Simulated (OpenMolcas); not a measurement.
# Rh⁴⁺ among point charges: CASSCF and CASPT2 levels and susceptibility, part 2 of 2

How does a field of 6 point charges split the states of Rh⁴⁺, and what χT follows?

OpenMolcas 26.06; ANO-RCC-VTZP, DKH2, active space 5 electrons in 5 orbitals (4d), orbitals: per spin and parity. Surroundings: 6 point charges of -1.7 e arranged as a tetragonal octahedron (D4h), 1.98 Å from the ion, with the axial distance 1.742 Å. Earlier steps stand in the parts before.

## 7. CASPT2: IPEA 0.25, imaginary shift 0.1 (closed shells correlated: 4s 4p)

The input, a.inp:

```
>>> COPY JOB001 $Project.JobIph
&CASPT2
Multistate=1 1
Frozen=8 6
IPEA=0.25
Imaginary=0.1
MaxIter=60
WThr=0.0 0.3 0.05
PrWF=0.5
NoMix
>>> COPY JOB002 $Project.JobIph
&CASPT2
Multistate=24 1 2 3 4 5 6 7 8 9 10 11 12 13 14 15 16 17 18 19 20 21 22
23 24
NoMult
Frozen=8 6
IPEA=0.25
Imaginary=0.1
MaxIter=60
WThr=0.0 0.3 0.05
PrWF=0.5
NoMix
>>> COPY JOB003 $Project.JobIph
&CASPT2
Multistate=75 1 2 3 4 5 6 7 8 9 10 11 12 13 14 15 16 17 18 19 20 21 22
23 24 25 26 27 28 29 30 31 32 33 34 35 36 37 38 39 40 41 42 43 44 45 46
47 48 49 50 51 52 53 54 55 56 57 58 59 60 61 62 63 64 65 66 67 68 69 70
71 72 73 74 75
NoMult
Frozen=8 6
IPEA=0.25
Imaginary=0.1
MaxIter=60
WThr=0.0 0.3 0.05
PrWF=0.5
NoMix
```

The program printed:

```text
Orbital specifications:
      -----------------------

      Symmetry species                           1   2
                                                ag  au
      Frozen orbitals                            8   6
      Inactive orbitals                          1   3
      Active orbitals                            5   0
      Secondary orbitals                        22  23
      Deleted orbitals                           0   0
      Number of basis functions                 36  32
Type of calculation                        SS-CASPT2
      Fock operator                              state-specific
      IPEA shift                                 0.25
      Real shift                                 0.00
      Imaginary shift                            0.10
      The input orbitals will be transformed to quasi-canonical
Reference energy:       -4788.3923491838
      E2 (Non-variational):      -0.3644147617
      Shift correction:          -0.0000986270
      E2 (Variational):          -0.3645133887
      Total energy:           -4788.7568625725
      Residual norm:              0.0000008872
      Reference weight:           0.94720
      Contributions to the CASPT2 correlation energy
      Active & Virtual Only:         -0.0656683805
      One Inactive Excited:          -0.1904914743
      Two Inactive Excited:          -0.1082549069
::    CASPT2 Root  1     Total energy:  -4788.75686257
Orbital specifications:
      -----------------------

      Symmetry species                           1   2
                                                ag  au
      Frozen orbitals                            8   6
      Inactive orbitals                          1   3
      Active orbitals                            5   0
      Secondary orbitals                        22  23
      Deleted orbitals                           0   0
      Number of basis functions                 36  32
Type of calculation                        SS-CASPT2
      Fock operator                              state-specific
      IPEA shift                                 0.25
      Real shift                                 0.00
      Imaginary shift                            0.10
      The input orbitals will be transformed to quasi-canonical
Reference energy:       -4788.2813617291
      E2 (Non-variational):      -0.3764002439
      Shift correction:          -0.0001066420
      E2 (Variational):          -0.3765068859
      Total energy:           -4788.6578686149
      Residual norm:              0.0000000657
      Reference weight:           0.94521
      Contributions to the CASPT2 correlation energy
      Active & Virtual Only:         -0.0757454573
      One Inactive Excited:          -0.1887508342
      Two Inactive Excited:          -0.1119039524
Reference energy:       -4788.2813617291
      E2 (Non-variational):      -0.3764002593
      Shift correction:          -0.0001066421
      E2 (Variational):          -0.3765069013
      Total energy:           -4788.6578686304
      Residual norm:              0.0000000657
      Reference weight:           0.94521
      Contributions to the CASPT2 correlation energy
      Active & Virtual Only:         -0.0757454730
      One Inactive Excited:          -0.1887508373
      Two Inactive Excited:          -0.1119039490
::    CASPT2 Root  1     Total energy:  -4788.65786861
::    CASPT2 Root  2     Total energy:  -4788.65786863
::    CASPT2 Root  3     Total energy:  -4788.65741603
::    CASPT2 Root  4     Total energy:  -4788.64591035
::    CASPT2 Root  5     Total energy:  -4788.64060201
::    CASPT2 Root  6     Total energy:  -4788.63827412
::    CASPT2 Root  7     Total energy:  -4788.63827411
::    CASPT2 Root  8     Total energy:  -4788.63392935
::    CASPT2 Root  9     Total energy:  -4788.63301317
::    CASPT2 Root 10     Total energy:  -4788.62401575
::    CASPT2 Root 11     Total energy:  -4788.61782719
::    CASPT2 Root 12     Total energy:  -4788.61782718
::    CASPT2 Root 13     Total energy:  -4788.61813226
::    CASPT2 Root 14     Total energy:  -4788.60832486
::    CASPT2 Root 15     Total energy:  -4788.59501787
::    CASPT2 Root 16     Total energy:  -4788.58971608
::    CASPT2 Root 17     Total energy:  -4788.58971608
::    CASPT2 Root 18     Total energy:  -4788.55502306
::    CASPT2 Root 19     Total energy:  -4788.55348074
::    CASPT2 Root 20     Total energy:  -4788.55348073
::    CASPT2 Root 21     Total energy:  -4788.54209364
::    CASPT2 Root 22     Total energy:  -4788.54209363
::    CASPT2 Root 23     Total energy:  -4788.53712362
::    CASPT2 Root 24     Total energy:  -4788.51385988
Orbital specifications:
      -----------------------

      Symmetry species                           1   2
                                                ag  au
      Frozen orbitals                            8   6
      Inactive orbitals                          1   3
      Active orbitals                            5   0
      Secondary orbitals                        22  23
      Deleted orbitals                           0   0
      Number of basis functions                 36  32
Type of calculation                        SS-CASPT2
      Fock operator                              state-specific
      IPEA shift                                 0.25
      Real shift                                 0.00
      Imaginary shift                            0.10
      The input orbitals will be transformed to quasi-canonical
Reference energy:       -4788.2339924399
      E2 (Non-variational):      -0.3781845912
      Shift correction:          -0.0001049674
      E2 (Variational):          -0.3782895587
      Total energy:           -4788.6122819986
      Residual norm:              0.0000007957
      Reference weight:           0.94532
      Contributions to the CASPT2 correlation energy
      Active & Virtual Only:         -0.0764773936
      One Inactive Excited:          -0.1911551998
      Two Inactive Excited:          -0.1105519978
Reference energy:       -4788.2339924399
      E2 (Non-variational):      -0.3781845879
      Shift correction:          -0.0001049674
      E2 (Variational):          -0.3782895553
      Total energy:           -4788.6122819952
      Residual norm:              0.0000007957
      Reference weight:           0.94532
      Contributions to the CASPT2 correlation energy
      Active & Virtual Only:         -0.0764773905
      One Inactive Excited:          -0.1911551997
      Two Inactive Excited:          -0.1105519978
::    CASPT2 Root  1     Total energy:  -4788.61228200
::    CASPT2 Root  2     Total energy:  -4788.61228200
::    CASPT2 Root  3     Total energy:  -4788.60558394
::    CASPT2 Root  4     Total energy:  -4788.59691301
::    CASPT2 Root  5     Total energy:  -4788.59691301
::    CASPT2 Root  6     Total energy:  -4788.59763654
::    CASPT2 Root  7     Total energy:  -4788.59218236
::    CASPT2 Root  8     Total energy:  -4788.59218236
::    CASPT2 Root  9     Total energy:  -4788.59265777
::    CASPT2 Root 10     Total energy:  -4788.59299906
::    CASPT2 Root 11     Total energy:  -4788.58537756
::    CASPT2 Root 12     Total energy:  -4788.58306245
::    CASPT2 Root 13     Total energy:  -4788.57892089
::    CASPT2 Root 14     Total energy:  -4788.58005303
::    CASPT2 Root 15     Total energy:  -4788.57504133
::    CASPT2 Root 16     Total energy:  -4788.57504133
::    CASPT2 Root 17     Total energy:  -4788.57170859
::    CASPT2 Root 18     Total energy:  -4788.56873898
::    CASPT2 Root 19     Total energy:  -4788.56835468
::    CASPT2 Root 20     Total energy:  -4788.56981068
::    CASPT2 Root 21     Total energy:  -4788.55957625
::    CASPT2 Root 22     Total energy:  -4788.55842685
::    CASPT2 Root 23     Total energy:  -4788.55842685
::    CASPT2 Root 24     Total energy:  -4788.55741783
::    CASPT2 Root 25     Total energy:  -4788.55741783
::    CASPT2 Root 26     Total energy:  -4788.55587625
::    CASPT2 Root 27     Total energy:  -4788.54988170
::    CASPT2 Root 28     Total energy:  -4788.54373116
::    CASPT2 Root 29     Total energy:  -4788.53978875
::    CASPT2 Root 30     Total energy:  -4788.53978875
```

This run: 12 s of run time, 1 thread, shared host.

SS-CASPT2: lowest energy less the reference's lowest, -0.3645 hartree; reference weights 0.934 to 0.947.

Spin-free states, with their symmetry labels:

| state | degeneracy | E (cm-1) | free-ion L (%) |
| --- | --- | --- | --- |
| 6A1 | 1 | 0 | S (100) |
| 4E | 2 | 21727 | G (64) |
| 4B2 | 1 | 21826 | G (65) |
| 4A2 | 1 | 24351 | G (72) |
| 4B1 | 1 | 25516 | G (90) |
| 4E | 2 | 26027 | G (95) |
| 4A1 | 1 | 26981 | G (100) |
| 4A1 | 1 | 27182 | G (100) |
| 4B2 | 1 | 29157 | D (67) |
| 4B1 | 1 | 30448 | D (87) |
| 4E | 2 | 30515 | D (71) |
| 2E | 2 | 31732 | I (47) |
| 4A1 | 1 | 32600 | D (100) |
| 2B2 | 1 | 33202 | I (55) |
| 2B1 | 1 | 34946 | I (71) |
| 2E | 2 | 35105 | I (67) |
| 4A2 | 1 | 35521 | P (72) |
| 2A1 | 1 | 35964 | I (65) |
| 2A2 | 1 | 36039 | I (75) |
| 2E | 2 | 36143 | I (71) |
| 4E | 2 | 36684 | P (56) |
| 2B2 | 1 | 37637 | I (77) |
| 2B1 | 1 | 38145 | I (83) |
| 2A2 | 1 | 38805 | F (53) |

With spin-orbit coupling:

```tsv
E (cm-1)	Degeneracy	Label	2S+1	g
0	2	E3/2	6	0.04 0.04 9.98
17	2	E3/2	6	0.04 0.04 5.99
26	2	E1/2	6	2.00 5.99 5.99
20830	2	E3/2	4	3.56 3.56 4.60
21120	2	E3/2	4	1.65 2.69 2.69
21480	2	E1/2	4	0.43 0.43 4.83
21820	2	E1/2	4	0.56 0.56 2.71
22030	2	E3/2	4	1.91 1.91 3.46
22320	2	E1/2	4	0.80 0.80 3.97
23980	2	E3/2	4	0.01 0.01 5.07
24280	2	E1/2	4	1.72 3.81 3.81
25340	2	E3/2	4	1.38 2.70 2.70
25640	2	E1/2	4	0.05 0.05 4.18
25900	2	E3/2	4	0.04 0.04 0.64
26040	2	E1/2	4	0.17 0.17 11.29
26120	2	E3/2	4	0.07 0.07 3.08
26120	2	E1/2	4	0.38 0.38 7.32
26880	2	E3/2	4	0.02 0.02 6.47
26920	2	E1/2	4	1.95 3.69 3.69
27120	2	E3/2	4	0.12 0.12 5.42
27230	2	E1/2	4	2.05 4.26 4.26
28600	2	E3/2	4	3.16 3.16 3.74
29210	2	E1/2	4	0.07 0.07 6.76
29370	2	E3/2	4	1.32 2.78 2.78
```

Powder χT (cm³ K/mol): 3.32 at 2 K, 3.62 at 5 K, 3.97 at 10 K, 4.22 at 20 K, 4.34 at 50 K, 4.36 at 100 K, 4.36 at 150 K, 4.36 at 200 K, 4.36 at 250 K, 4.36 at 300 K.

## 8. The methods side by side

A. CASSCF
B. SS-CASPT2, IPEA 0.25, imaginary shift 0.1 (closed shells correlated: 4s 4p)

| method | ground state | first gap with spin-orbit (cm-1) | χT at 300 K |
| --- | --- | --- | --- |
| A | 6A1 | 11.0 | 4.37 |
| B | 6A1 | 16.6 | 4.36 |

## 9. What came out

The summary covers parts 1 to 2.

```
                 quantity                                                                        value
                   method  SS-CASPT2, IPEA 0.25, imaginary shift 0.1 (closed shells correlated: 4s 4p)
   spin-free ground state                                              6A1, 1-fold in its orbital part
             lowest level                                            2-fold E3/2, g = 0.04, 0.04, 9.98
               next level                                                                    16.6 cm⁻¹
              χT at 300 K                                                               4.36 cm³ K/mol
effective moment at 300 K                                                                      5.91 μB
```

Cost by method:

| method | time of its own steps | time with the reference |
| --- | --- | --- |
| A. CASSCF | 22 s | 22 s |
| B. SS-CASPT2, IPEA 0.25, imaginary shift 0.1, +4s 4p | 12 s | 34 s |

Times are of one thread on a shared host.

The spin-free ground state (6A1) comes to 100 % from free-ion S terms and keeps the highest spin of the shell. χT at 300 K is 4.36, against 4.39 cm³ K/mol for the spin alone, as a half-filled shell (L = 0) has no orbital moment. An active space of the d shell alone favours high spin; real ions in strong fields can be low spin. The field of point charges can differ much from that of real complexes. With metal d orbitals alone active, the gaps between spin states are rough; where two lie within a few thousand cm-1, their order is open. Point charges carry no covalency, so the field is a model and not that of real ligands.

Run times: of two timed runs behind this, the shorter took 12 s of wall time and the longer 22 s, on one thread (processor not recorded).
